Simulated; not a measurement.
# HgBr (I4/mmm): how far a G0W0 gap depends on its settings, part 2 of 2

unnamed code, plane waves.

### 3 449 empty bands, 140 eV

The input, input.yaml:

```yaml
crystal:
  lattice:
    - [-2.3028695393, 2.3028695393, 5.6304532246]
    - [2.3028695393, -2.3028695393, 5.6304532246]
    - [2.3028695393, 2.3028695393, -5.6304532246]
  atoms:
    - { symbol: Hg, position: [0.1144594077, 0.1144594077, 0.0] }
    - { symbol: Hg, position: [0.8855405923, 0.8855405923, 0.0] }
    - { symbol: Br, position: [0.3440044754, 0.3440044754, 0.0] }
    - { symbol: Br, position: [0.6559955246, 0.6559955246, 0.0] }
kpoints:
  mp_grid: { grid: [4, 4, 4] }
hamiltonian:
  xc: r2scan
scf:
  occupations: { method: fixed }
gw:
  n_empty_bands: 449
  ecut_chi: 140
  qp_bands: [v2, c2]
  qp_kpoints: band_edges
  screening: { model: contour_deformation }
```

The run is started by

```console
dft run input.yaml --threads 2 --pin off --max-ram 3686MiB --backend cpu --events-out ev --progress --plain --runs-dir out
```

Standard output:

```text
Warning: RAYON_NUM_THREADS=2 ignored (pool sized by the plan → 2); use --threads N
[... 10 set-up lines as earlier in the session ...]
Crystal: 4 atoms, lattice volume = 119.438 Å³
Basis set: ecut = 500 eV, 3049 PW (Γ), exchange–correlation on 192×192×192 points (64 copies of the dense FFT grid, shifted against one another)
Bands: 33, of which v1, the nominal top of the filled ones, is band 27 counted from 1 (26 counted from 0)
[... 2 set-up lines as earlier in the session ...]
k-points: 13 of 64
[... 10 set-up lines as earlier in the session ...]
SCF iter   1: F=—  HF=-33243.402319 eV  |F-HF|=—  |Δ(HF+E_count)|=         —  Δρ=6.37e-3  dr2=3.68e-2  dr2_τ=3.79e-2  ethr=1.77e-3  ⟨swp⟩=4.9  Hψ=1514  notcnv=0  defer=45
preconditioner: auto → Resta (q_TF=auto, 2.390 Å⁻¹)  ε∞=4.4  [insulator: Δε(μ)=2.283 eV  Ē_g=11.426 eV  n_scr=32 (ndim 8)  ℏωp=20.9 eV  f_vac=0.078  ε∞_Penn≈4.4]
SCF iter   2: F=—  HF=-33243.408008 eV  |F-HF|=—  |Δ(HF+E_count)|=   5.69e-3  Δρ=3.01e-3  dr2=6.58e-3  dr2_τ=1.35e-3  ethr=6.82e-5  ⟨swp⟩=2.8  Hψ=817  notcnv=0  defer=49
SCF iter   3: F=—  HF=-33243.408460 eV  |F-HF|=—  |Δ(HF+E_count)|=   4.52e-4  Δρ=7.59e-4  dr2=5.42e-4  dr2_τ=3.69e-5  ethr=1.22e-5  ⟨swp⟩=3.1  Hψ=686  notcnv=0  defer=49
SCF iter   4: F=—  HF=-33243.408571 eV  |F-HF|=—  |Δ(HF+E_count)|=   1.11e-4  Δρ=1.31e-4  dr2=1.58e-5  dr2_τ=3.35e-6  ethr=1.00e-6  ⟨swp⟩=2.2  Hψ=634  notcnv=0  defer=49
SCF iter   5: F=—  HF=-33243.408584 eV  |F-HF|=—  |Δ(HF+E_count)|=   1.34e-5  Δρ=3.32e-5  dr2=1.16e-6  dr2_τ=1.07e-7  ethr=2.93e-8  ⟨swp⟩=2.1  Hψ=625  notcnv=0  defer=31
SCF iter   6: F=-33243.408585 eV  HF=-33243.408585 eV  |F-HF|=2.19e-8  |Δ(HF+E_count)|=   1.08e-6  Δρ=4.94e-6  dr2=4.45e-8  dr2_τ=4.25e-9  ethr=1.85e-10  ⟨swp⟩=9.2  Hψ=1886  notcnv=0
SCF 1 converged in 6 iterations: F = -33243.408585 eV  dr2 = 4.45e-8
NSCF: frozen V_eff on 13 k-points
G₀W₀ screening: q 1/13
G₀W₀ screening: q 2/13 (q-point 5)
G₀W₀ screening: q 3/13 (q-point 4)
G₀W₀ screening: q 4/13 (q-point 7)
G₀W₀ screening: q 5/13 (q-point 10)
G₀W₀ screening: q 6/13 (q-point 2)
G₀W₀ screening: q 7/13 (q-point 6)
G₀W₀ screening: q 8/13 (q-point 11)
G₀W₀ screening: q 9/13 (q-point 12)
G₀W₀ screening: q 10/13 (q-point 3)
G₀W₀ screening: q 11/13 (q-point 8)
G₀W₀ screening: q 12/13 (q-point 9)
G₀W₀ screening: q 13/13
G₀W₀ self-energy: k 1/10
G₀W₀ self-energy: k 2/10
G₀W₀ self-energy: k 3/10
G₀W₀ self-energy: k 4/10
G₀W₀ self-energy: k 5/10
G₀W₀ self-energy: k 6/10
G₀W₀ self-energy: k 7/10
G₀W₀ self-energy: k 8/10
G₀W₀ self-energy: k 9/10
G₀W₀ self-energy: k 10/10
NSCF: frozen V_eff on 1 k-points
NSCF: frozen V_eff on 1 k-points
SCF converged after 6 iterations
Free energy (F): -33243.408585 eV
Harris-Foulkes:  -33243.408585 eV  (|F-HF|=2.19e-8)
Internal energy: -33243.408585 eV  (E = F + TS)
E sigma→0 (E₀):  -33243.408585 eV
Fermi energy:    5.836312 eV
--- Per-component energies (eV) ---
  E_band       = -1110.576140
  E_kinetic    = 1474.967272
  E_local      = -7538.744158  (includes V_loc(G=0)·N_el)
  E_nonlocal   = 289.804715
  E_hartree    = 3181.217257
  E_xc         = -916.166649
  E_vxc        = -806.060912  (∫ρ·V_xc dr)
  E_paw        = -24484.677977  (= ΣΔE_a)
  E_vpaw       = -944.382164  (= ΣTr[D̂ρ^β])
  E_aug_tail   = 0.000777  (compensation charges beyond the density's cutoff)
  E_vtau       = 51.400248  (kinetic-family band-sum trace: ∫τ·v_τ [+ j·A + Jᵃ·Aᵃ] dr)
  E_ewald      = -5249.195578
  E_core_change = -0.614243  (= ΣΔE_core)
  E_smearing   = -0.000000  (= −TS)
  E_closure    = 0.000000  (closes the sum)
  Σ components = -33243.408585   (vs F -33243.408585, Δ=0.00e0)
--- Band table (eV; the first three rows and the last of 13) ---
  k-point 0: bands = ["-109.8993", "-109.8910", "-57.9221", "-57.7612", "-57.7040", "-57.7040", "-57.6896", "-57.6896", "-8.9057", "-8.3043", "-1.4366", "-0.2972", "-0.2972", "0.2719", "0.3132", "0.4385", "0.5464", "0.5864", "0.5864", "0.9505", "2.7713", "2.9726", "2.9862", "4.0012", "4.0012", "4.4997", "4.4997", "9.1321", "12.2179", "12.2179", "13.2207", "13.2563", "14.3058"]
  k-point 1: bands = ["-109.8993", "-109.8910", "-57.9220", "-57.7612", "-57.7041", "-57.7040", "-57.6896", "-57.6896", "-8.7556", "-8.3657", "-1.4159", "-0.4098", "-0.3111", "0.2278", "0.3292", "0.4028", "0.4279", "0.5905", "0.7544", "0.8466", "2.0483", "2.6286", "3.2791", "3.6796", "4.2961", "5.1632", "5.2080", "9.4749", "10.7607", "11.1706", "12.8718", "13.2751", "13.8267"]
  k-point 2: bands = ["-109.8993", "-109.8910", "-57.9220", "-57.7613", "-57.7041", "-57.7041", "-57.6896", "-57.6896", "-8.6162", "-8.4425", "-1.4043", "-0.4787", "-0.3219", "0.3967", "0.4042", "0.4442", "0.4587", "0.5823", "0.8206", "0.8454", "2.5012", "2.6599", "3.3280", "3.3556", "4.0197", "4.2469", "4.4256", "9.0780", "10.9477", "12.1294", "13.0009", "14.1846", "14.5218"]
  k-point 12: bands = ["-109.8993", "-109.8910", "-57.9220", "-57.7613", "-57.7041", "-57.7041", "-57.6895", "-57.6895", "-8.7232", "-8.4874", "-1.4088", "-0.4083", "-0.4083", "0.2233", "0.3572", "0.4009", "0.4884", "0.5007", "0.8346", "0.8346", "1.8137", "3.4123", "3.5320", "3.5320", "4.7536", "4.7536", "5.1695", "8.4965", "11.6082", "12.7102", "13.6349", "13.6349", "15.1514"]
--- G₀W₀: contour deformation, 7 samples at zero and on the imaginary axis and 2 off it, 64 q-points, 449 empty bands' worth ---
  eigenvalues of the whole cell's RPA ε∞ on this k-mesh (on a slab, of 1 + 4πα/V) = 4.1077, 4.1077, 7.5329; static W/v taken at q = 0 is 0.204218
  bands read: the sum over 476 bands ends inside a degenerate multiplet in 1 slot, whose members it reads at an even weight; the widest, k=8: bands 476 to 477 (counted from 1) at 1/2 each
  gw.qp_kpoints: band_edges: 10 of 13 stored k-points solved, in 1 pass; an edge of the gap read off the rows below is read off those points alone
    valence top: of the k-points left out ik 4 came nearest to being solved in a further pass, in band 27 (counted from 1, as in the quasiparticle table): it holds the edge there only if its correction is more favourable than any solved in that band by at least 0.539 eV; those differ by 0.128 eV
    conduction bottom: of the k-points left out ik 4 came nearest to being solved in a further pass, in band 28 (counted from 1, as in the quasiparticle table): it holds the edge there only if its correction is more favourable than any solved in that band by at least 0.479 eV; those differ by 0.474 eV
    ik  band        ε_KS         Σx   Σc(E_QP)       V_xc       Z   E_QP_lin       E_QP  E_QP is
     1    26      5.1632   -21.7338     2.4659   -18.6142  0.7583     4.5010     4.5096  root
     1    27      5.2080   -19.5629     1.8747   -17.0132  0.7705     4.5247     4.5331  root
     1    28      9.4749   -13.4028    -3.7276   -17.7179  0.7822    10.0680    10.0624  root
     1    29     10.7607    -7.2282    -3.6084   -11.0199  0.8057    10.9444    10.9439  root
     3    26      4.6888   -20.4859     2.7061   -17.0792  0.7460     3.9763     3.9883  root
     3    27      5.4518   -19.6621     1.8838   -17.1287  0.7691     4.7947     4.8022  root
     3    28      8.9685   -12.6575    -3.5069   -16.6680  0.7921     9.4754     9.4721  root
     3    29     10.4119    -6.7890    -3.5720   -10.5286  0.8103    10.5799    10.5795  root
     5    26      4.7059   -21.0661     2.7108   -17.6561  0.7488     3.9952     4.0068  root
     5    27      5.8363   -19.4206     1.5355   -17.2528  0.7807     5.1980     5.2040  root
     5    28      9.1381   -12.4360    -3.7160   -16.6700  0.7931     9.6597     9.6561  root
     5    29      9.7013    -6.6787    -3.3996   -10.2142  0.8146     9.8374     9.8371  root
     6    26      4.8431   -20.9089     2.4186   -17.8512  0.7554     4.1953     4.2040  root
     6    27      5.4232   -19.2669     1.6702   -16.9479  0.7757     4.7674     4.7744  root
     6    28      8.6810   -12.4900    -3.5206   -16.5041  0.7967     9.1772     9.1744  root
     6    29     10.6910    -6.9086    -3.6237   -10.7206  0.8069    10.8797    10.8792  root
     7    26      4.2614   -18.9841     2.7152   -15.5476  0.7393     3.5253     3.5401  root
     7    27      4.9530   -18.1146     1.5008   -16.0277  0.7743     4.3613     4.3669  root
     7    28      8.2840   -12.4255    -3.4251   -16.3454  0.8006     8.7814     8.7788  root
     7    29     11.4316    -7.8003    -3.6981   -11.7147  0.7961    11.6487    11.6479  root
     8    26      4.6462   -19.6844     2.6606   -16.3243  0.7436     3.9343     3.9467  root
     8    27      4.7750   -17.9237     1.4599   -15.8834  0.7741     4.1889     4.1946  root
     8    28      8.1454   -12.6840    -3.2379   -16.3718  0.7994     8.5973     8.5953  root
     8    29     12.7837    -7.4071    -4.1696   -11.8450  0.7784    13.0536    13.0521  root
     9    26      5.0274   -20.5556     2.1816   -17.7478  0.7625     4.3938     4.4014  root
     9    27      5.3713   -18.7546     1.5787   -16.5565  0.7745     4.7456     4.7519  root
     9    28      8.6916   -12.6635    -3.4737   -16.6131  0.7975     9.1701     9.1675  root
     9    29     11.1870    -7.2549    -3.6898   -11.1412  0.8012    11.3840    11.3835  root
    10    26      5.2465   -22.1105     2.3926   -19.0835  0.7619     4.6044     4.6122  root
    10    27      5.7794   -19.0594     1.4992   -16.9264  0.7806     5.1394     5.1455  root
    10    28      9.5988    -6.7494    -3.3671   -10.2306  0.8161     9.7129     9.7127  root
    10    29      9.7427   -13.1947    -3.9278   -17.7293  0.7811    10.3562    10.3495  root
    11    26      4.9685   -21.8619     2.5067   -18.6898  0.7578     4.2938     4.3031  root
    11    27      5.5487   -19.1428     1.5951   -16.9160  0.7763     4.9107     4.9171  root
    11    28      9.2081   -13.6622    -3.6240   -17.8493  0.7891     9.7757     9.7712  root
    11    29     10.3370    -6.5220    -3.5899   -10.2704  0.8120    10.4958    10.4955  root
    12    26      4.7536   -19.7723     2.6221   -16.4550  0.7455     4.0467     4.0584  root
    12    27      5.1695   -17.7001     1.2097   -15.9438  0.7768     4.6184     4.6229  root
    12    28      8.4965   -14.2830    -3.1798   -17.9463  0.7972     8.9826     8.9800  root
    12    29     11.6082    -7.1141    -3.9113   -11.2282  0.7828    11.8122    11.8110  root
```

Run time: 9.9 min. Hardware: 2 threads of Arm Neoverse V2, shared host; peak memory 1.6 GiB.

With 449 empty bands and 140 eV for the screening, the 4×4×4 mesh shows 2.31 eV for r2SCAN and 3.39 eV for the quasiparticles (+1.08 eV). The renormalisation factors Z of the two edge bands lie between 0.77 and 0.82.

### 4 825 empty bands, 210 eV

input.yaml: that of step 3 with these lines changed.

```diff
@@ -17,4 +17,4 @@
 gw:
-  n_empty_bands: 449
-  ecut_chi: 140
+  n_empty_bands: 825
+  ecut_chi: 210
   qp_bands: [v2, c2]
```

The run is started by

```console
dft run input.yaml --threads 2 --pin off --max-ram 3686MiB --backend cpu --events-out ev --progress --plain --runs-dir out
```

Standard output:

```text
Warning: RAYON_NUM_THREADS=2 ignored (pool sized by the plan → 2); use --threads N
[... 10 set-up lines as earlier in the session ...]
Crystal: 4 atoms, lattice volume = 119.438 Å³
Basis set: ecut = 500 eV, 3049 PW (Γ), exchange–correlation on 192×192×192 points (64 copies of the dense FFT grid, shifted against one another)
Bands: 33, of which v1, the nominal top of the filled ones, is band 27 counted from 1 (26 counted from 0)
[... 2 set-up lines as earlier in the session ...]
k-points: 13 of 64
[... 10 set-up lines as earlier in the session ...]
SCF iter   1: F=—  HF=-33243.402319 eV  |F-HF|=—  |Δ(HF+E_count)|=         —  Δρ=6.37e-3  dr2=3.68e-2  dr2_τ=3.79e-2  ethr=1.77e-3  ⟨swp⟩=4.9  Hψ=1514  notcnv=0  defer=45
preconditioner: auto → Resta (q_TF=auto, 2.390 Å⁻¹)  ε∞=4.4  [insulator: Δε(μ)=2.283 eV  Ē_g=11.426 eV  n_scr=32 (ndim 8)  ℏωp=20.9 eV  f_vac=0.078  ε∞_Penn≈4.4]
SCF iter   2: F=—  HF=-33243.408008 eV  |F-HF|=—  |Δ(HF+E_count)|=   5.69e-3  Δρ=3.01e-3  dr2=6.58e-3  dr2_τ=1.35e-3  ethr=6.82e-5  ⟨swp⟩=2.8  Hψ=817  notcnv=0  defer=49
SCF iter   3: F=—  HF=-33243.408460 eV  |F-HF|=—  |Δ(HF+E_count)|=   4.52e-4  Δρ=7.59e-4  dr2=5.42e-4  dr2_τ=3.69e-5  ethr=1.22e-5  ⟨swp⟩=3.1  Hψ=686  notcnv=0  defer=49
SCF iter   4: F=—  HF=-33243.408571 eV  |F-HF|=—  |Δ(HF+E_count)|=   1.11e-4  Δρ=1.31e-4  dr2=1.58e-5  dr2_τ=3.35e-6  ethr=1.00e-6  ⟨swp⟩=2.2  Hψ=634  notcnv=0  defer=49
SCF iter   5: F=—  HF=-33243.408584 eV  |F-HF|=—  |Δ(HF+E_count)|=   1.34e-5  Δρ=3.32e-5  dr2=1.16e-6  dr2_τ=1.07e-7  ethr=2.93e-8  ⟨swp⟩=2.1  Hψ=625  notcnv=0  defer=31
SCF iter   6: F=-33243.408585 eV  HF=-33243.408585 eV  |F-HF|=2.19e-8  |Δ(HF+E_count)|=   1.08e-6  Δρ=4.94e-6  dr2=4.45e-8  dr2_τ=4.25e-9  ethr=1.85e-10  ⟨swp⟩=9.2  Hψ=1886  notcnv=0
SCF 1 converged in 6 iterations: F = -33243.408585 eV  dr2 = 4.45e-8
NSCF: frozen V_eff on 13 k-points
G₀W₀ screening: q 1/13
G₀W₀ screening: q 2/13 (q-point 5)
G₀W₀ screening: q 3/13 (q-point 4)
G₀W₀ screening: q 4/13 (q-point 7)
G₀W₀ screening: q 5/13 (q-point 10)
G₀W₀ screening: q 6/13 (q-point 2)
G₀W₀ screening: q 7/13 (q-point 6)
G₀W₀ screening: q 8/13 (q-point 11)
G₀W₀ screening: q 9/13 (q-point 12)
```

Wall time 31 min (2 threads of Arm Neoverse V2, shared host).

The run was cut off at its time limit, and its values are not used.

### 5 Starting from HSE06

input.yaml: that of step 4 with these lines changed.

```diff
@@ -13,3 +13,3 @@
 hamiltonian:
-  xc: r2scan
+  xc: hse06
 scf:
@@ -17,4 +17,4 @@
 gw:
-  n_empty_bands: 825
-  ecut_chi: 210
+  n_empty_bands: 449
+  ecut_chi: 140
   qp_bands: [v2, c2]
```

The run is started by

```console
dft run input.yaml --threads 2 --pin off --max-ram 3686MiB --backend cpu --events-out ev --progress --plain --runs-dir out
```

Standard output:

```text
Warning: RAYON_NUM_THREADS=2 ignored (pool sized by the plan → 2); use --threads N
[... 2 set-up lines as earlier in the session ...]
Pseudopotential: Hg, paw, valence charge 20, recommended cutoff 420 eV (normal), Hg.paw
Pseudopotential: Br, paw, valence charge 7, recommended cutoff 420 eV (normal), Br.paw
Functional definition: HSE06
  parameter a = 0.25
  parameter omega = 0.11/bohr
  exchange = pbe_x - a*pbe_x_sr(omega) + a*exact_x_sr(omega)
  correlation = pbe_c
davidson cushion auto → on  (no smearing: the cushion is to keep the highest requested band from converging to the state above it; pin scf.eigensolver.cushion to override)
Crystal: 4 atoms, lattice volume = 119.438 Å³
Basis set: ecut = 420 eV, 2355 PW (Γ)
Bands: 33, of which v1, the nominal top of the filled ones, is band 27 counted from 1 (26 counted from 0)
[... 2 set-up lines as earlier in the session ...]
k-points: 13 of 64
[... 3 set-up lines as earlier in the session ...]
PAW frozen core: Hg, regenerated for the run's functional, and the local potential with it (the file was generated under x = pbe(κ = 0.804, μ = 0.2195149727645171), c = pbe(β = 0.06672455060314922))
PAW frozen core: Br, regenerated for the run's functional, and the local potential with it (the file was generated under x = pbe(κ = 0.804, μ = 0.2195149727645171), c = pbe(β = 0.06672455060314922))
PAW one-centre angular grid: Hg, 590 points (default); XC on 64 Gauss nodes
PAW one-centre angular grid: Br, 110 points (default); XC on 64 Gauss nodes
[... 2 set-up lines as earlier in the session ...]
Functional: x = pbe(κ = 0.804, μ = 0.2195149727645171), c = pbe(β = 0.06672455060314922), warm-up for x = pbe(κ = 0.804, μ = 0.2195149727645171) + 0.25 (exact − pbe) at short range (hse, ω = 0.20786987370883472 Å⁻¹), c = pbe(β = 0.06672455060314922); HSE06 as pw.x's `hse` composes it (authors' and Libxc's form: `xc: wpbeh`)
SCF iter   1: F=—  HF=-33194.893341 eV  |F-HF|=—  |Δ(HF+E_count)|=         —  Δρ=2.54e-3  dr2=6.51e-3  ethr=1.77e-3  ⟨swp⟩=8.8  Hψ=1916  notcnv=0
preconditioner: auto → none  [insulator: Δε(μ)=1.979 eV  Ē_g=10.702 eV  n_scr=32 (ndim 8)  ℏωp=20.9 eV  f_vac=0.077]
iter 2 solved again at ethr=8.86e-7 eV; its pass at ethr=1.21e-5 eV (dr2=4.79e-4 eV) is discarded
SCF iter   2: F=—  HF=-33194.892233 eV  |F-HF|=—  |Δ(HF+E_count)|=   1.11e-3  Δρ=5.95e-4  dr2=4.80e-4  ethr=8.86e-7  ⟨swp⟩=2.2  Hψ=2357  notcnv=0  defer=2
SCF iter   3: F=-33194.892202 eV  HF=-33194.892182 eV  |F-HF|=1.98e-5  |Δ(HF+E_count)|=   5.04e-5  Δρ=3.00e-4  dr2=5.86e-5  ethr=8.86e-7  ⟨swp⟩=3.2  Hψ=1228  notcnv=0
SCF 1 stopped early in 3 iterations: F = -33194.892202 eV  dr2 = 5.86e-5
Initial density: handed on by an earlier stage of this run
Initial wavefunctions: those handed on with the density
Functional: x = pbe(κ = 0.804, μ = 0.2195149727645171) + 0.25 (exact − pbe) at short range (hse, ω = 0.20786987370883472 Å⁻¹), c = pbe(β = 0.06672455060314922); HSE06 as pw.x's `hse` composes it (authors' and Libxc's form: `xc: wpbeh`)
Exchange kernel: α = 0.2500, screened, ω = 0.2079 Å⁻¹, Wigner–Seitz truncation, v(0) = 1044.4307 eV·Å³, q-mesh 4×4×4, nearest image of the exchange supercell L = 18.42 Å, pair-density grid 25×25×25, without the augmentation charges, whose exchange is taken in its separable form by FFT convolution over the k-point mesh (sized by the pseudopotential files, 36×36×25 at the most), smooth part of the exact exchange by density-matrix convolution
Frozen-core exchange: fock
SCF iter   1: F=—  HF=-33205.366074 eV  |F-HF|=—  |Δ(HF+E_count)|=         —  Δρ=7.44e-3  dr2=5.08e-2  ethr=1.09e-6  ⟨swp⟩=6.6  Hψ=2114  notcnv=0
preconditioner: auto → none  [insulator: Δε(μ)=2.806 eV  Ē_g=12.506 eV  n_scr=32 (ndim 8)  ℏωp=20.9 eV  f_vac=0.077]
SCF iter   2: F=—  HF=-33205.349124 eV  |F-HF|=—  |Δ(HF+E_count)|=   1.70e-2  Δρ=2.90e-3  dr2=5.80e-3  ethr=1.09e-6  ⟨swp⟩=4.0  Hψ=1651  notcnv=0
SCF iter   3: F=—  HF=-33205.364591 eV  |F-HF|=—  |Δ(HF+E_count)|=   1.55e-2  Δρ=1.77e-3  dr2=2.20e-3  ethr=1.09e-6  ⟨swp⟩=4.0  Hψ=1469  notcnv=0
SCF iter   4: F=—  HF=-33205.363900 eV  |F-HF|=—  |Δ(HF+E_count)|=   6.91e-4  Δρ=4.30e-4  dr2=1.16e-4  ethr=1.09e-6  ⟨swp⟩=3.0  Hψ=1229  notcnv=0
SCF iter   5: F=—  HF=-33205.364137 eV  |F-HF|=—  |Δ(HF+E_count)|=   2.37e-4  Δρ=1.38e-4  dr2=2.77e-5  ethr=1.63e-7  ⟨swp⟩=3.5  Hψ=1192  notcnv=0
SCF iter   6: F=-33205.364127 eV  HF=-33205.364130 eV  |F-HF|=2.42e-6  |Δ(HF+E_count)|=   6.94e-6  Δρ=3.71e-5  dr2=4.74e-6  ethr=4.78e-8  ⟨swp⟩=3.0  Hψ=1229  notcnv=0
SCF 2 stopped early in 6 iterations: F = -33205.364127 eV  dr2 = 4.74e-6
hybrid outer 1: dexx = +1.900e-2 eV, tail = 6.43e-5 eV
Exchange kernel: α = 0.2500, screened, ω = 0.2079 Å⁻¹, Wigner–Seitz truncation, v(0) = 1044.4307 eV·Å³, q-mesh 4×4×4, nearest image of the exchange supercell L = 18.42 Å, pair-density grid 25×25×25, without the augmentation charges, whose exchange is taken in its separable form by FFT convolution over the k-point mesh (sized by the pseudopotential files, 36×36×25 at the most), smooth part of the exact exchange by density-matrix convolution
Frozen-core exchange: fock
SCF iter   1: F=—  HF=-33205.364684 eV  |F-HF|=—  |Δ(HF+E_count)|=         —  Δρ=5.40e-5  dr2=1.24e-6  ethr=5.95e-7  ⟨swp⟩=3.0  Hψ=1072  notcnv=0
preconditioner: auto → none  [insulator: Δε(μ)=2.858 eV  Ē_g=12.452 eV  n_scr=32 (ndim 8)  ℏωp=20.9 eV  f_vac=0.081]
SCF iter   2: F=—  HF=-33205.364685 eV  |F-HF|=—  |Δ(HF+E_count)|=   4.06e-7  Δρ=1.85e-5  dr2=2.20e-7  ethr=2.18e-9  ⟨swp⟩=3.8  Hψ=1292  notcnv=0
iter 3 solved again at ethr=2.66e-11 eV; its pass at ethr=3.53e-10 eV (dr2=1.43e-8 eV) is discarded
SCF iter   3: F=-33205.364685 eV  HF=-33205.364685 eV  |F-HF|=3.95e-9  |Δ(HF+E_count)|=   4.01e-8  Δρ=6.97e-6  dr2=1.60e-8  ethr=2.66e-11  ⟨swp⟩=2.0  Hψ=2138  notcnv=0
SCF 3 converged in 3 iterations: F = -33205.364685 eV  dr2 = 1.60e-8
hybrid outer 2: dexx = +8.435e-7 eV, tail = 8.39e-8 eV, Δε = 1.05e-3 eV (about 3.74e-5 eV left of the loop's levels)
NSCF: frozen V_eff on 13 k-points
Exchange-term sweep: 0 of 13 (spin, k) points
Exchange-term sweep: 1 of 13 (spin, k) points
Exchange-term sweep: 2 of 13 (spin, k) points
Exchange-term sweep: 3 of 13 (spin, k) points
Exchange-term sweep: 4 of 13 (spin, k) points
Exchange-term sweep: 5 of 13 (spin, k) points
Exchange-term sweep: 6 of 13 (spin, k) points
Exchange-term sweep: 7 of 13 (spin, k) points
Exchange-term sweep: 8 of 13 (spin, k) points
Exchange-term sweep: 9 of 13 (spin, k) points
Exchange-term sweep: 10 of 13 (spin, k) points
Exchange-term sweep: 11 of 13 (spin, k) points
Exchange-term sweep: 12 of 13 (spin, k) points
Exchange-term sweep: 13 of 13 (spin, k) points
G₀W₀ screening: q 1/13
G₀W₀ screening: q 2/13 (q-point 5)
G₀W₀ screening: q 3/13 (q-point 4)
```

It took 15 min on 2 threads of Arm Neoverse V2, shared host.

The run was cut off at its time limit, and its values are not used.

### 6 Results

The summary covers parts 1 to 2.

```
 start  potentials  frequencies  empty bands  cutoff (eV)   mesh  Kohn-Sham gap (eV)  G0W0 gap (eV)
r2SCAN         PAW         full          194           80  4×4×4                2.31           3.36
r2SCAN         PAW         full          449          140  4×4×4                2.31           3.39
```

Gaps are those on each run's own mesh. Runs that failed or were set aside have no row.

What this shows: With bands and cutoff raised together, from 194 bands at 80 eV to 449 at 140 eV, the gap moves by +0.03 eV; the steps shown don't fix a limit. Spin-orbit coupling is left out.
